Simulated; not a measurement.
**KMgH3: structure types compared**

Which of 2 starting structures gives the lowest energy for KMgH3? Each is relaxed alike.

Program: an electronic-structure code. Level of theory: DFT PBE, scalar-relativistic, plane waves, PAW. These are calculated values, not measurements.

### 1 Starting point

The structure is cubic, space group Pm-3m (No. 221). The conventional cell has a = 4.025 Å, b = 4.025 Å, c = 4.025 Å, α = 90.00°, β = 90.00°, γ = 90.00°. K (site symmetry m-3m) has 12 H at 2.85 Å in its first shell of neighbours. Around Mg (site symmetry m-3m) lie 6 H at 2.01 Å. Around H (site symmetry 4/mmm) lie 2 Mg at 2.01 Å and 4 K at 2.85 Å.

Structure file:

```
K Mg H
1.0
     4.02500    0.00000    0.00000
     0.00000    4.02500    0.00000
     0.00000    0.00000    4.02500
K Mg H
1 1 3
Direct
  0.00000 0.00000 0.00000
  0.50000 0.50000 0.50000
  0.00000 0.50000 0.50000
  0.50000 0.00000 0.50000
  0.50000 0.50000 0.00000
```

This is candidate A: structure reported for this formula (Pm-3m, No. 221).

### 2 Probe: one point at the start (candidate A)

The input, input.yaml:

```yaml
crystal:
  lattice:
    - [4.025, 0.0, 0.0]
    - [0.0, 4.025, 0.0]
    - [0.0, 0.0, 4.025]
  atoms:
    - { symbol: K, position: [0.0, 0.0, 0.0] }
    - { symbol: Mg, position: [0.5, 0.5, 0.5] }
    - { symbol: H, position: [0.0, 0.5, 0.5] }
    - { symbol: H, position: [0.5, 0.0, 0.5] }
    - { symbol: H, position: [0.5, 0.5, 0.0] }
basis:
  ecutwfc: 420
kpoints:
  mp_grid: { grid: [4, 4, 4] }
hamiltonian:
  xc: pbe
scf:
  occupations: { method: gaussian, width: 0.1 }
  lower_state_search: "off"
output:
  forces: true
  stress: true
  eigenvalues: true
```

The run is started by

```console
$ dft run input.yaml --threads 1 --pin off --max-ram 2560MiB --backend cpu --events-out ev --progress --plain --runs-dir out
```

The log of the run, shortened:

```text
Warning: RAYON_NUM_THREADS=1 ignored (pool sized by the plan → 1); use --threads N
[...]
Pseudopotentials: kind: paw
Pseudopotential: K, paw, valence charge 9, recommended cutoff 420 eV (normal), K.paw
Pseudopotential: Mg, paw, valence charge 10, recommended cutoff 420 eV (normal), Mg.paw
Pseudopotential: H, paw, valence charge 1, recommended cutoff 420 eV (normal), H.paw
Functional definition: PBE
[...]
Crystal: 5 atoms, lattice volume = 65.208 Å³
Basis set: ecut = 420 eV, 1309 PW (Γ), exchange–correlation on 54×54×54 points (8 copies of the dense FFT grid, shifted against one another)
Bands: 16, of which v1, the nominal top of the filled ones, is band 11 counted from 1 (10 counted from 0)
Symmetry: 48 space group operations
[...]
E sigma→0 (E₀):  -3510.503363 eV
Fermi energy:    4.266027 eV
[...]
--- Forces (eV/Å), atoms counted from 1 ---
  atom   1  K     -0.00000000     0.00000000     0.00000000
  atom   2  Mg     0.00000000     0.00000000     0.00000000
  atom   3  H      0.00000000     0.00000000    -0.00000000
  atom   4  H      0.00000000    -0.00000000    -0.00000000
  atom   5  H      0.00000000     0.00000000    -0.00000000
[...]
--- Stress (GPa, compression-positive) ---
       -0.031958       0.000000      -0.000000
        0.000000      -0.031958       0.000000
        0.000000       0.000000      -0.031958
  P = ⅓ Tr σ = -0.0320 GPa (-0.320 kbar)
--- Band table (eV; the first three rows and the last of 10) ---
  k-point 0: bands = ["-71.1900", "-37.9426", "-37.9426", "-37.9426", "-25.8837", "-9.3419", "-9.3419", "-9.3419", "-2.3818", "2.5982", "2.5982", "8.9034", "8.9034", "8.9034", "11.2059"]
[...]
```

Wall time 1.6 s (1 thread of Arm Neoverse N1, shared host); peak memory 0.27 GiB.

The probe gives pressure 0.0 GPa, largest force 0.00 eV/Å, gap on this mesh 2.45 eV. By this gap the next run takes a mesh of 8×8×8 and a smearing of 0.02 eV.

### 3 The relaxation (candidate A)

Edit input.yaml of step 2 so:

```diff
@@ -14,3 +14,3 @@
 kpoints:
-  mp_grid: { grid: [4, 4, 4] }
+  mp_grid: { grid: [8, 8, 8] }
 hamiltonian:
@@ -18,4 +18,3 @@
 scf:
-  occupations: { method: gaussian, width: 0.1 }
-  lower_state_search: "off"
+  occupations: { method: gaussian, width: 0.02 }
 output:
@@ -24 +23,10 @@
   eigenvalues: true
+  write_density: true
+  write_potential: true
+  elf: true
+  volumetric_format: npy
+relax:
+  adjacent_minimum: "off"
+  f_tol: 0.01
+  max_steps: 80
+  cell: { stress_tol: 0.05 }
```

The run is started by

```console
$ dft run input.yaml --threads 1 --pin off --max-ram 2560MiB --backend cpu --events-out ev --progress --plain --runs-dir out
```

The log of the run, shortened:

```text
Warning: RAYON_NUM_THREADS=1 ignored (pool sized by the plan → 1); use --threads N
[...]
Pseudopotentials: kind: paw
Pseudopotential: K, paw, valence charge 9, recommended cutoff 420 eV (normal), K.paw
Pseudopotential: Mg, paw, valence charge 10, recommended cutoff 420 eV (normal), Mg.paw
Pseudopotential: H, paw, valence charge 1, recommended cutoff 420 eV (normal), H.paw
Functional definition: PBE
[...]
Crystal: 5 atoms, lattice volume = 65.208 Å³
[...]
--- Relaxed structure (1 steps of the walk, 1 accepted, 1 SCFs on fresh bases) ---
  F+E_penalty+E_count = -3510.50370759 eV   max|allowed force component| = 4.775e-29 eV/Å   (the final SCF, on the basis selected at the relaxed cell)
  cell:  # Å, volume = 65.2075 Å³
    - [4.025, 0.0, 0.0]
    - [0.0, 4.025, 0.0]
    - [0.0, 0.0, 4.025]
  atoms:
    - { symbol: K, position: [0.0, 0.0, 0.0] }
    - { symbol: Mg, position: [0.5, 0.5, 0.5] }
    - { symbol: H, position: [0.0, 0.5, 0.5] }
    - { symbol: H, position: [0.5, 0.0, 0.5] }
    - { symbol: H, position: [0.5, 0.5, 0.0] }
```

Run time: 9.7 s. Hardware: 1 thread of Arm Neoverse N1, shared host; peak memory 0.32 GiB.

The steps of the relaxation:

| step | energy from step 1 (eV/cell) | largest force component (eV/Å) | pressure (GPa) | volume (Å³) |
| --- | --- | --- | --- | --- |
| 1 | 0.0000 | 0.0000 | -0.04 | 65.21 |
| 2 | 0.0000 | 0.0000 | -0.04 | 65.21 |

Step 1 is the start. Step 2 repeats the geometry before it on a plane-wave basis chosen anew for that cell, so its energy need not be comparable with the rows above.

|  | before | after | change |
| --- | --- | --- | --- |
| a (Å) | 4.025 | 4.025 | 0.0 % |
| b (Å) | 4.025 | 4.025 | 0.0 % |
| c (Å) | 4.025 | 4.025 | 0.0 % |
| volume (Å³/atom) | 13.04 | 13.04 | 0.0 % |
| shortest distance (Å) | 2.013 | 2.013 | 0.0 % |
| space group (0.01 Å) | Pm-3m | Pm-3m | same |

Forces and stress were held to the start's 48 operations: a distortion of lower symmetry was not tested.

Density in a lattice plane of the grid's cell (edges 4.03 and 4.03 Å, at 0.500 of the third edge), which holds Mg and H.

Values in e/Å³, 12 rows by 12 columns:
```
 0.02  0.03  0.04  0.09  0.21  0.52  0.81  0.52  0.21  0.09  0.04  0.03
 0.04  0.04  0.05  0.08  0.14  0.26  0.33  0.26  0.14  0.08  0.05  0.04
 0.10  0.09  0.08  0.07  0.10  0.15  0.19  0.15  0.10  0.07  0.08  0.09
 0.26  0.21  0.14  0.10  0.12  0.36  0.70  0.36  0.12  0.10  0.14  0.21
 0.81  0.52  0.26  0.15  0.36  5.60 12.26  5.60  0.36  0.15  0.26  0.52
 1.59  0.81  0.33  0.19  0.70 12.26 25.77 12.26  0.70  0.19  0.33  0.81
 0.81  0.52  0.26  0.15  0.36  5.60 12.26  5.60  0.36  0.15  0.26  0.52
 0.26  0.21  0.14  0.10  0.12  0.36  0.70  0.36  0.12  0.10  0.14  0.21
 0.10  0.09  0.08  0.07  0.10  0.15  0.19  0.15  0.10  0.07  0.08  0.09
 0.04  0.04  0.05  0.08  0.14  0.26  0.33  0.26  0.14  0.08  0.05  0.04
 0.02  0.03  0.04  0.09  0.21  0.52  0.81  0.52  0.21  0.09  0.04  0.03
 0.02  0.02  0.04  0.10  0.26  0.81  1.59  0.81  0.26  0.10  0.04  0.02
```
Columns run along the first of these edges and rows up along the second, over one cell in 12 and 12 even steps from the bottom left corner. Atoms in the plane (fractional): Mg at (0.50, 0.50), H at (0.00, 0.50), H at (0.50, 0.00).

ELF in the same plane.

Ten even steps from '0' (0.01) to '9' (1.00):
```
000013799999999999731000
000002589999999998520000
000001368999999986310000
332111135677777653111123
776421111222222211112467
999753100000000000135799
999985100122322100158999
999996201233333210269999
999996201333233310269999
999996202432223420269999
999996201333233310269999
999996201233333210269999
999985100122322100158999
999753100000000000135799
776421111222222211112467
332111135677777653111123
000001368999999986310000
000002589999999998520000
000013799999999999731000
000014799999999999741000
```
Columns run along the first of these edges and rows up along the second, over one cell in 24 and 20 even steps from the bottom left corner. Atoms in the plane (fractional): Mg at (0.50, 0.50), H at (0.00, 0.50), H at (0.50, 0.00).

Both are smooth fields of the valence electrons: close to the nuclei they are not physical.

Outside the cores ELF peaks at 1.00 at H.

### 4 Candidate B: CeGa3Cu type (I4mm, No. 107)

The structure is tetragonal, space group I4mm (No. 107). Conventional cell: a = 3.743 Å, b = 3.743 Å, c = 9.195 Å, α = 90.00°, β = 90.00°, γ = 90.00°. K (site symmetry 4mm) has 12 H at 2.85 to 2.97 Å and 4 Mg at 2.85 Å in its first shell of neighbours. Mg (site symmetry 4mm) is surrounded by 5 H at 2.10 to 2.25 Å. H (site symmetry 2mm) is surrounded by 6 H at 2.25 to 2.65 Å and 2 Mg at 2.25 Å and 4 K at 2.96 to 2.97 Å. 

```cif
data_structure
_symmetry_space_group_name_H-M 'P 1'
_symmetry_Int_Tables_number 1
_cell_length_a 5.3050
_cell_length_b 5.3050
_cell_length_c 5.3050
_cell_angle_alpha 138.684
_cell_angle_beta 138.684
_cell_angle_gamma 59.857
_cell_volume 64.42
loop_
_atom_site_label
_atom_site_type_symbol
_atom_site_fract_x
_atom_site_fract_y
_atom_site_fract_z
_atom_site_occupancy
K1 K 0.13650 0.13650 0.00000 1
Mg1 Mg 0.52210 0.52210 0.00000 1
H1 H 0.88580 0.38580 0.50000 1
H2 H 0.38580 0.88580 0.50000 1
H3 H 0.75040 0.75040 0.00000 1
```

### 5 A first look at the start (candidate B)

The input, input.yaml:

```yaml
crystal:
  lattice:
    - [-1.87155434, 1.87155434, 4.5975914886]
    - [1.87155434, -1.87155434, 4.5975914886]
    - [1.87155434, 1.87155434, -4.5975914886]
  atoms:
    - { symbol: K, position: [0.1365, 0.1365, 0.0] }
    - { symbol: Mg, position: [0.5221, 0.5221, 0.0] }
    - { symbol: H, position: [0.8858, 0.3858, 0.5] }
    - { symbol: H, position: [0.3858, 0.8858, 0.5] }
    - { symbol: H, position: [0.7504, 0.7504, 0.0] }
basis:
  ecutwfc: 420
kpoints:
  mp_grid: { grid: [6, 6, 6] }
hamiltonian:
  xc: pbe
scf:
  occupations: { method: gaussian, width: 0.1 }
  lower_state_search: "off"
output:
  forces: true
  stress: true
  eigenvalues: true
```

The run is started by

```console
$ dft run input.yaml --threads 1 --pin off --max-ram 2560MiB --backend cpu --events-out ev --progress --plain --runs-dir out
```

The log of the run, shortened:

```text
[...]
SCF converged after 6 iterations
Free energy (F): -3507.111983 eV
[...]
E sigma→0 (E₀):  -3507.111983 eV
Fermi energy:    5.260187 eV
[...]
--- Forces (eV/Å), atoms counted from 1 ---
  atom   1  K      0.00000000     0.00000000     1.43988573
  atom   2  Mg    -0.00000000    -0.00000000    -2.55774398
  atom   3  H      0.00000000    -0.00000000     1.50369212
[...]
  atom   5  H     -0.00000000    -0.00000000    -1.88953399
[...]
--- Stress (GPa, compression-positive) ---
        9.670006      -0.000000      -0.000000
       -0.000000       9.670006      -0.000000
       -0.000000      -0.000000     -14.174150
  P = ⅓ Tr σ = 1.7220 GPa (17.220 kbar)
--- Band table (eV; the first three rows and the last of 30) ---
  k-point 0: bands = ["-71.7744", "-38.5616", "-38.5616", "-38.4617", "-26.4836", "-9.9785", "-9.9785", "-9.9029", "-1.8804", "3.0504", "4.7035", "5.8374", "7.6541", "9.4408", "9.4408"]
[...]
```

It took 4.2 s on 1 thread of Arm Neoverse N1, shared host; peak memory 0.31 GiB.

Read-out: pressure 1.7 GPa, largest force 2.56 eV/Å, gap on this mesh 1.13 eV. Stress or forces are large, so a loose relaxation on a coarse mesh comes first.

[end of part 1 of 3]
